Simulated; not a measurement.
# CaZn3 (I4/mmm): check of PAW against all-electron LAPW

How well does PAW follow the all-electron answer for CaZn3 (I4/mmm)? Wanted for CaZn3 (I4/mmm): a check of PAW against all-electron LAPW.

Computed with the Python package of the program. The levels of theory stand in the script.

### Step 1. Starting point

Symmetry: I4/mmm, No. 139, tetragonal system. The conventional cell has a = 4.966 Å, b = 4.966 Å, c = 6.233 Å, α = 90.00°, β = 90.00°, γ = 90.00°. Around Ca (site symmetry 4/mmm) lie 10 Zn at 2.93 to 3.12 Å. Zn (site symmetry 4/mmm) is surrounded by 8 Zn at 2.93 Å and 2 Ca at 3.12 Å. Around Zn (site symmetry -4m2) lie 4 Ca at 2.93 Å and 6 Zn at 2.93 to 3.12 Å.

The script holds or builds the structure itself.

### Step 2. The script

The input, paw_lapw_cazn3.py:

```python
# -*- coding: utf-8 -*-
'''PAW against all-electron LAPW for CaZn3.'''

import dft as az
import numpy as np
from tabulate import tabulate


def count_gap(report):
    # lowest empty less highest filled band, counting bands; zero where they overlap
    return max(report.get('gap_by_band_count_ev') or 0.0, 0.0)

structure = (
    az.Lattice.from_parameters(4.96598, 4.96598, 6.23346, alpha=90, beta=90, gamma=90)
    .space_group(139, hermann_mauguin='I4/mmm')
    .atom('Ca', (0.0, 0.0, 0.0))
    .atom('Zn', (0.0, 0.0, 0.5))
    .atom('Zn', (0.5, 0.0, 0.25))
    .primitive()
)

base = (
    structure.calculation()
    .kpoints(density=3.4)
    .occupations('Fermi-Dirac', width=0.1)
    .functional('lda')
    .stress()
    .forces()
    .band_table()
)
variants = {
    'PAW': base.pseudopotentials('paw'),
    'LAPW': base.pseudopotentials('all_electron', lapw=True),
}
# totals differ by the cores that each treatment holds, so compare what does not depend on them
rows = []
for label, variant in variants.items():
    summary = variant.run(threads=1, backend='cpu').report
    levels = np.array(summary['eigenvalues_ev'][0]) - summary['fermi_energy_ev']
    print(label, 'levels at the first k-point near E_F:', np.round(levels[np.abs(levels) < 5], 3))
    rows.append((label, summary['n_electrons'], np.trace(summary['stress_gpa']) / 3, float(np.abs(summary['forces_ev_ang']).max()), count_gap(summary)))
print(tabulate(rows, headers=['treatment', 'electrons in bands', 'P GPa', 'max force component eV/A', 'gap by band count eV'], floatfmt='.4f', tablefmt='github'))
```

### Step 3. Launch

Command:

```bash
> python paw_lapw_cazn3.py
```

The program printed:

```text
DeckWarning: basis.ecutwfc = 420 eV, auto-derived from the records' recommended cutoffs: set by Ca (normal level)
PAW levels at the first k-point near E_F: [0.076 0.325 0.325 0.599 2.072 2.535 2.535 2.889]
LAPW levels at the first k-point near E_F: [0.076 0.325 0.325 0.596 2.07  2.535 2.535 2.89  3.115 4.35 ]
| treatment   |   electrons in bands |   P GPa |   max force component eV/A |   gap by band count eV |
|-------------|----------------------|---------|----------------------------|------------------------|
| PAW         |              46.0000 | -6.2072 |                     0.0000 |                 0.0000 |
| LAPW        |              76.0000 | -6.2151 |                     0.0000 |                 0.0000 |
```

(Warnings from the package without file and line.)

Wall time 52 s (1 thread of Arm Neoverse V1, shared host); peak memory 0.7 GiB.

### Step 4. What each run gave

From the records of these 2 runs:

| run | potentials | energy (eV/atom) | pressure (GPa) | SCF cycles | CPU time (s) |
| --- | --- | --- | --- | --- | --- |
| 1 | paw | -2877.9457 | -6.21 | 8 | 5.6 |
| 2 | all_electron | -41217.9511 | -6.22 | 11 | 46 |

Energies are free energies F = E - TS of the smeared occupations. Totals under unlike functionals or potentials can't be compared directly.

### Step 5. Results

| quantity | value |
| --- | --- |
| runs compared | 2 |
| difference in pressure | 0.01 GPa |

**Reading.** PAW gives -6.207 GPa and LAPW -6.215 GPa, 0.008 GPa apart. They took 5.6 and 45.8 s of processor time. The computed bands are complete only to about 2.9 eV above the Fermi level. For a metal this k-point mesh is coarse: on a finer one energies can move by several to tens of meV an atom and pressures by half a GPa or more, differences at one mesh by less. At these settings the cell as given stands under about -6 GPa, so it isn't at this functional's equilibrium volume. This cell is a computed structure, which may not be the phase found in nature. Pressure is positive in compression; the treatments may keep other shells as core, so totals and counts of electrons can differ.
